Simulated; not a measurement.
**FH₅O₃Si₂: single points with varied inputs**

How do the results and run time of FH₅O₃Si₂ respond when the settings are drawn wide?

Computed with an electronic-structure code, Gaussian basis. Level: the settings change from run to run.

## Step 1: The geometry

The geometry comes from an earlier relaxation with PBE0-D4 in a triple-zeta def2 set; it is a stationary point, not always the lowest conformer.

11 atoms, charge 0, spin multiplicity 1.

Atoms are counted from 1 here; the program's logs count them from 0.

Bond lengths: O1–Si2 1.623 Å, O1–H7 0.958 Å, Si2–O3 1.618 Å, Si2–F4 1.588 Å, Si2–O5 1.606 Å, O3–H8 0.958 Å, O5–Si6 1.641 Å, Si6–H9 1.483 Å, Si6–H10 1.484 Å, Si6–H11 1.484 Å. Angles: Si2–O1–H7 118.5°, O1–Si2–O3 108.8°, O1–Si2–F4 108.0°, O1–Si2–O5 113.6°, O3–Si2–F4 111.4°, O3–Si2–O5 108.2°, F4–Si2–O5 106.8°, Si2–O3–H8 118.4°, Si2–O5–Si6 145.4°, O5–Si6–H9 107.5°, O5–Si6–H10 110.2°, O5–Si6–H11 110.1°, H9–Si6–H10 109.7°, H9–Si6–H11 109.8°, H10–Si6–H11 109.6°.

As a file:

```
O    -0.0617   -0.2403    2.2782
Si   -0.0326   -0.8012    0.7553
O    -1.5540   -1.0454    0.2602
F     0.8048   -2.1502    0.7457
O     0.6783    0.1948   -0.2842
Si    0.4544    1.1974   -1.5641
H     0.7463   -0.2687    2.7915
H    -2.1736   -1.4439    0.8719
H     1.7446    1.8797   -1.8256
H    -0.5897    2.2044   -1.2497
H     0.0487    0.4162   -2.7586
```

## Step 2: LC-wPBE/cc-pVTZ

Options: charge +1, multiplicity 2, atoms shaken by 0.08 Å.

File in.yaml:

```yaml
crystal:
  periodic: [false, false, false]
  atoms:
    - {symbol: O, position_ang: [-0.052975, -0.231292, 2.194141]}
    - {symbol: Si, position_ang: [-0.051352, -0.808859, 0.782483]}
    - {symbol: O, position_ang: [-1.443819, -1.126102, 0.379592]}
    - {symbol: F, position_ang: [0.687223, -2.101906, 0.791728]}
    - {symbol: O, position_ang: [0.665401, 0.230060, -0.189201]}
    - {symbol: Si, position_ang: [0.417412, 1.166345, -1.435011]}
    - {symbol: H, position_ang: [0.783654, -0.417145, 2.946052]}
    - {symbol: H, position_ang: [-2.051594, -1.578431, 0.805838]}
    - {symbol: H, position_ang: [1.686721, 1.881242, -1.774647]}
    - {symbol: H, position_ang: [-0.649648, 2.279879, -1.303707]}
    - {symbol: H, position_ang: [0.074688, 0.460084, -2.685827]}
basis:
  gaussian: {orbitals: cc-pVTZ}
total_charge: 1
magnetization: {spin_polarized: true, initial_magnetization: 1}
hamiltonian: {xc: {name: LC-wPBE}}
```

Run with:

```bash
> dft run in.yaml --threads 4 --pin off --events-out ev --progress --plain --max-ram 10444MiB
```

The program printed:

```text
Functional definition: LC-wPBE
  name "LC-wPBE"
  cite "Vydrov & Scuseria, J. Chem. Phys. 125, 234109 (2006) doi:10.1063/1.2409292"
  cite "Heyd & Scuseria, J. Chem. Phys. 120, 7274 (2004) doi:10.1063/1.1668634"
  cite "Ernzerhof & Perdew, J. Chem. Phys. 109, 3313 (1998) doi:10.1063/1.476928"
  cite "Perdew, Burke & Ernzerhof, Phys. Rev. Lett. 77, 3865 (1996) doi:10.1103/PhysRevLett.77.3865"
  parent pbe
  parameter omega = 0.4/bohr
  exchange = pbe_x_sr(omega) + exact_x_lr(omega)
  correlation = pbe_c
1497 factors; their error is unknown
465 factors; integrals over basis functions are off by at most 2.8e-5 eV
mean field evaluation 1: about -24663.8846 eV, gradient 7.9e1 eV
mean field evaluation 2: about -24653.6962 eV, gradient 9.3e1 eV
mean field evaluation 4: about -24682.2304 eV, gradient 5.2e0 eV
mean field evaluation 8: about -24682.4666 eV, gradient 3.8e-1 eV
mean field evaluation 16: about -24682.4860 eV, gradient 1.6e-1 eV
mean field evaluation 32: about -24682.3904 eV, gradient 2.7e-1 eV
mean field -24682.45268308 eV, -907.0634057359 hartree, gradient 5.5e-6 eV, S^2 0.769076; 4 other end points of the search recorded, 0 dependent functions left out
reference -24682.45268309 eV, -907.0634057362 hartree; 33, 32 occupied and 225, 226 virtual orbitals, 1497 factors
Total energy: -24682.45268309 eV, -907.0634057362 hartree
```

It took 22 s on 4 threads of Arm Neoverse V1, shared host; peak memory 1.2 GiB.

⟨S²⟩ 0.769.

## Step 3: LC-wPBE/6-31++G**

Options: atoms shaken by 0.08 Å.

File in.yaml:

```yaml
crystal:
  periodic: [false, false, false]
  atoms:
    - {symbol: O, position_ang: [-0.168373, -0.185724, 2.226990]}
    - {symbol: Si, position_ang: [-0.135713, -0.999793, 0.666535]}
    - {symbol: O, position_ang: [-1.572457, -1.048885, 0.155000]}
    - {symbol: F, position_ang: [0.964504, -2.136550, 0.827365]}
    - {symbol: O, position_ang: [0.797379, 0.006485, -0.298781]}
    - {symbol: Si, position_ang: [0.392157, 1.281920, -1.380248]}
    - {symbol: H, position_ang: [0.757874, -0.211122, 2.897922]}
    - {symbol: H, position_ang: [-2.097947, -1.580368, 0.936910]}
    - {symbol: H, position_ang: [1.810892, 1.922312, -1.864195]}
    - {symbol: H, position_ang: [-0.582977, 2.174647, -1.328531]}
    - {symbol: H, position_ang: [0.026720, 0.447872, -2.730992]}
basis:
  gaussian: {orbitals: "6-31++G**"}
hamiltonian: {xc: {name: LC-wPBE}}
output: {forces: true}
```

Same command.

The program printed, shortened:

```text
Functional definition: LC-wPBE
  name "LC-wPBE"
  cite "Vydrov & Scuseria, J. Chem. Phys. 125, 234109 (2006) doi:10.1063/1.2409292"
  cite "Heyd & Scuseria, J. Chem. Phys. 120, 7274 (2004) doi:10.1063/1.1668634"
  cite "Ernzerhof & Perdew, J. Chem. Phys. 109, 3313 (1998) doi:10.1063/1.476928"
  cite "Perdew, Burke & Ernzerhof, Phys. Rev. Lett. 77, 3865 (1996) doi:10.1103/PhysRevLett.77.3865"
  parent pbe
[...]
1396 factors; their error is unknown
537 factors; integrals over basis functions are off by at most 2.6e-5 eV
[...]
mean field -24687.96914561 eV, -907.2661319946 hartree, gradient 2.4e-5 eV, S^2 0.000000; 0 other end points of the search recorded, 0 dependent functions left out
[...]
reference -24687.96914563 eV, -907.2661319952 hartree; 33, 33 occupied and 119, 119 virtual orbitals, 1396 factors
Total energy: -24687.96914563 eV, -907.2661319952 hartree
[...]
Atom 1 at    -0.135713    -0.999793     0.666535 Å, force     7.320149     4.948137     3.240701 eV/Å
Atom 2 at    -1.572457    -1.048885     0.155000 Å, force    -6.087904    -3.442594     1.984965 eV/Å
Atom 3 at     0.964504    -2.136550     0.827365 Å, force    -0.563362    -1.461791     0.108986 eV/Å
Atom 4 at     0.797379     0.006485    -0.298781 Å, force    -1.869860     1.239642    -0.385978 eV/Å
Atom 5 at     0.392157     1.281920    -1.380248 Å, force     5.516855    -5.061168    -3.505108 eV/Å
Atom 6 at     0.757874    -0.211122     2.897922 Å, force    -4.402659    -0.117308    -3.621940 eV/Å
Atom 7 at    -2.097947    -1.580368     0.936910 Å, force     1.216019     2.111420    -3.123383 eV/Å
Atom 8 at     1.810892     1.922312    -1.864195 Å, force    -1.844209    -0.507790     1.081163 eV/Å
Atom 9 at    -0.582977     2.174647    -1.328531 Å, force    -3.070085     2.810109     1.224436 eV/Å
Atom 10 at     0.026720     0.447872    -2.730992 Å, force     0.207525     1.018690     1.549128 eV/Å
Dipole moment:    -0.413015    -0.116316     0.420799 e Å
```

Run time: 2.9 s. Hardware: 4 threads of Arm Neoverse V1, shared host.

Largest force 9.411 eV/Å, dipole 2.89 D.

## Step 4: B97/def2-TZVP

Options: density fitting with def2-universal-jkfit, a grid of angular degree 47.

File in.yaml:

```yaml
crystal:
  periodic: [false, false, false]
  atoms:
    - {symbol: O, position_ang: [-0.061734, -0.240347, 2.278161]}
    - {symbol: Si, position_ang: [-0.032579, -0.801166, 0.755342]}
    - {symbol: O, position_ang: [-1.553954, -1.045396, 0.260168]}
    - {symbol: F, position_ang: [0.804821, -2.150192, 0.745680]}
    - {symbol: O, position_ang: [0.678304, 0.194842, -0.284222]}
    - {symbol: Si, position_ang: [0.454418, 1.197438, -1.564136]}
    - {symbol: H, position_ang: [0.746326, -0.268734, 2.791491]}
    - {symbol: H, position_ang: [-2.173631, -1.443895, 0.871919]}
    - {symbol: H, position_ang: [1.744554, 1.879700, -1.825638]}
    - {symbol: H, position_ang: [-0.589744, 2.204430, -1.249684]}
    - {symbol: H, position_ang: [0.048719, 0.416221, -2.758582]}
basis:
  gaussian: {orbitals: def2-TZVP, fitting: {mean_field: def2-universal-jkfit}, final_grid: {core_spheres: 20, valence_spheres: 16, degree: 47}}
hamiltonian: {xc: {name: B97}}
output: {forces: true}
```

Launched as before.

The program printed, shortened:

```text
Functional definition: B97
  name "B97"
  cite "Becke, J. Chem. Phys. 107, 8554 (1997) doi:10.1063/1.475007"
[...]
      + integral(e_c_pw_opposite_spin*poly(b97_u_opposite, cos0, cos1, cos2))
654 factors; integrals over basis functions are off by at most 1.6e0 eV
[...]
mean field -24701.28907590 eV, -907.7556304042 hartree, gradient 1.7e-5 eV, S^2 0.000000; 0 other end points of the search recorded, 0 dependent functions left out
[...]
reference -24701.28910578 eV, -907.7556315024 hartree; 33, 33 occupied and 195, 195 virtual orbitals, 654 factors
Total energy: -24701.28910578 eV, -907.7556315024 hartree
Atom 0 at    -0.061734    -0.240347     2.278161 Å, force    -0.072961     0.103222     0.221453 eV/Å
Atom 1 at    -0.032579    -0.801166     0.755342 Å, force    -0.002827     0.023318     0.009732 eV/Å
Atom 2 at    -1.553954    -1.045396     0.260168 Å, force    -0.216138    -0.015347    -0.133658 eV/Å
Atom 3 at     0.804821    -2.150192     0.745680 Å, force     0.162611    -0.272179    -0.003232 eV/Å
Atom 4 at     0.678304     0.194842    -0.284222 Å, force     0.133353     0.060435    -0.036151 eV/Å
Atom 5 at     0.454418     1.197438    -1.564136 Å, force    -0.007075     0.127165    -0.160807 eV/Å
Atom 6 at     0.746326    -0.268734     2.791491 Å, force     0.073699     0.001579     0.060415 eV/Å
Atom 7 at    -2.173631    -1.443895     0.871919 Å, force    -0.067881    -0.039833     0.052929 eV/Å
Atom 8 at     1.744554     1.879700    -1.825638 Å, force    -0.019570    -0.002117    -0.004290 eV/Å
Atom 9 at    -0.589744     2.204430    -1.249684 Å, force     0.011988    -0.003581    -0.012719 eV/Å
Atom 10 at     0.048719     0.416221    -2.758582 Å, force     0.004802     0.017338     0.006329 eV/Å
Dipole moment:    -0.038283     0.063685     0.259575 e Å
```

Wall time 4.5 s (4 threads of Arm Neoverse V1, shared host).

Largest force 0.317 eV/Å, dipole 1.30 D.

## Step 5: PBE0-DH/6-31G

Set apart from the defaults: charge +1, multiplicity 2, finite nuclei, the search for lower states set to full.

in.yaml, as its differences from that of step 4:

```diff
@@ -15,4 +15,7 @@
 basis:
-  gaussian: {orbitals: def2-TZVP, fitting: {mean_field: def2-universal-jkfit}, final_grid: {core_spheres: 20, valence_spheres: 16, degree: 47}}
-hamiltonian: {xc: {name: B97}}
+  gaussian: {orbitals: 6-31G, nuclear_model: gaussian}
+total_charge: 1
+magnetization: {spin_polarized: true, initial_magnetization: 1}
+hamiltonian: {xc: {name: PBE0-DH}}
+scf: {lower_state_search: full}
 output: {forces: true}
```

The command is unchanged.

The program printed, shortened:

```text
Functional definition: PBE0-DH
  name "PBE0-DH"
  cite "Brémond & Adamo, J. Chem. Phys. 135, 024106 (2011) doi:10.1063/1.3604569"
  cite "Perdew, Burke & Ernzerhof, Phys. Rev. Lett. 77, 3865 (1996) doi:10.1103/PhysRevLett.77.3865"
[...]
740 factors; integrals over basis functions are off by at most 2.5e-4 eV
[...]
mean field -24660.10238348 eV, -906.2420473752 hartree, gradient 3.6e-6 eV, S^2 0.767101; 9 other end points of the search recorded, 0 dependent functions left out
14 core orbitals not correlated: weight in the atoms' cores, before any rotation towards them, 1.000 or more for the frozen orbitals, at most 0.000 for the correlated occupied ones
reference -24660.10240403 eV, -906.2420481305 hartree; 19, 18 occupied and 39, 40 virtual orbitals, 740 factors
second order -20.72520989 eV of doubles, -0.00000000 eV of singles
[...]
Atom 1 at    -0.032579    -0.801166     0.755342 Å, force    -1.947455    -1.938638     1.580642 eV/Å
Atom 2 at    -1.553954    -1.045396     0.260168 Å, force    -0.876496     0.238777    -0.457577 eV/Å
Atom 3 at     0.804821    -2.150192     0.745680 Å, force     1.730060    -2.113063    -0.261983 eV/Å
Atom 4 at     0.678304     0.194842    -0.284222 Å, force     0.975340     0.987754    -0.827146 eV/Å
Atom 5 at     0.454418     1.197438    -1.564136 Å, force     2.092618     2.328168    -1.868391 eV/Å
Atom 6 at     0.746326    -0.268734     2.791491 Å, force     0.222434     0.286423     1.174059 eV/Å
Atom 7 at    -2.173631    -1.443895     0.871919 Å, force    -0.968645    -0.234883    -0.174864 eV/Å
Atom 8 at     1.744554     1.879700    -1.825638 Å, force    -0.028957    -0.054788     0.078826 eV/Å
Atom 9 at    -0.589744     2.204430    -1.249684 Å, force    -0.981662     0.180512     0.202783 eV/Å
Atom 10 at     0.048719     0.416221    -2.758582 Å, force    -0.720373    -0.633280    -0.439997 eV/Å
Dipole moment:     0.040442     0.948931    -0.582812 e Å
```

It took 17 s on 4 threads of Arm Neoverse V1, shared host.

Largest force 3.646 eV/Å, ⟨S²⟩ 0.767.

## Step 6: RPBE/def2-TZVPD

This run has atoms shaken by 0.08 Å, density fitting with cc-pVTZ-jkfit, D3(BJ) with three-body dispersion.

File in.yaml:

```yaml
crystal:
  periodic: [false, false, false]
  atoms:
    - {symbol: O, position_ang: [-0.200455, -0.118293, 2.330173]}
    - {symbol: Si, position_ang: [0.002472, -0.721398, 0.893610]}
    - {symbol: O, position_ang: [-1.513632, -0.987338, 0.251843]}
    - {symbol: F, position_ang: [0.696587, -1.997396, 0.802554]}
    - {symbol: O, position_ang: [0.724185, 0.031965, -0.130875]}
    - {symbol: Si, position_ang: [0.478603, 1.188194, -1.488237]}
    - {symbol: H, position_ang: [0.772450, -0.238973, 2.852521]}
    - {symbol: H, position_ang: [-2.156791, -1.481589, 0.799591]}
    - {symbol: H, position_ang: [1.601048, 1.954584, -1.818797]}
    - {symbol: H, position_ang: [-0.547662, 2.122746, -1.266089]}
    - {symbol: H, position_ang: [0.010988, 0.442717, -2.691071]}
basis:
  gaussian: {orbitals: def2-TZVPD, fitting: {mean_field: cc-pVTZ-jkfit}}
hamiltonian: {xc: {name: RPBE}, dispersion: d3bjatm}
```

Same command.

The program printed:

```text
Functional definition: RPBE
  name "RPBE"
  cite "Hammer, Hansen & Nørskov, Phys. Rev. B 59, 7413 (1999) doi:10.1103/PhysRevB.59.7413"
  cite "Perdew, Burke & Ernzerhof, Phys. Rev. Lett. 77, 3865 (1996) doi:10.1103/PhysRevLett.77.3865"
  parameter kappa = 0.804
  parameter beta = 0.06672455060314922
  exchange = rpbe_x(kappa = kappa, mu = beta*pi^2/3)
  correlation = pbe_c(beta = beta)
708 factors; integrals over basis functions are off by at most 8.4e-1 eV
mean field evaluation 1: about -24683.4330 eV, gradient 1.1e2 eV
mean field evaluation 2: about -24582.6909 eV, gradient 2.4e2 eV
mean field evaluation 4: about -24700.3886 eV, gradient 2.5e1 eV
mean field evaluation 8: about -24701.3292 eV, gradient 1.5e-1 eV
mean field evaluation 16: about -24701.3307 eV, gradient 3.0e-5 eV
mean field -24701.33071708 eV, -907.7571606894 hartree, gradient 3.0e-5 eV, S^2 0.000000; 0 other end points of the search recorded, 0 dependent functions left out
reference -24701.33078166 eV, -907.7571630627 hartree; 33, 33 occupied and 258, 258 virtual orbitals, 708 factors
Total energy: -24702.66313703 eV, -907.8061262194 hartree
```

It took 3.2 s on 4 threads of Arm Neoverse V1, shared host.

(Continued in part 2 of 2.)
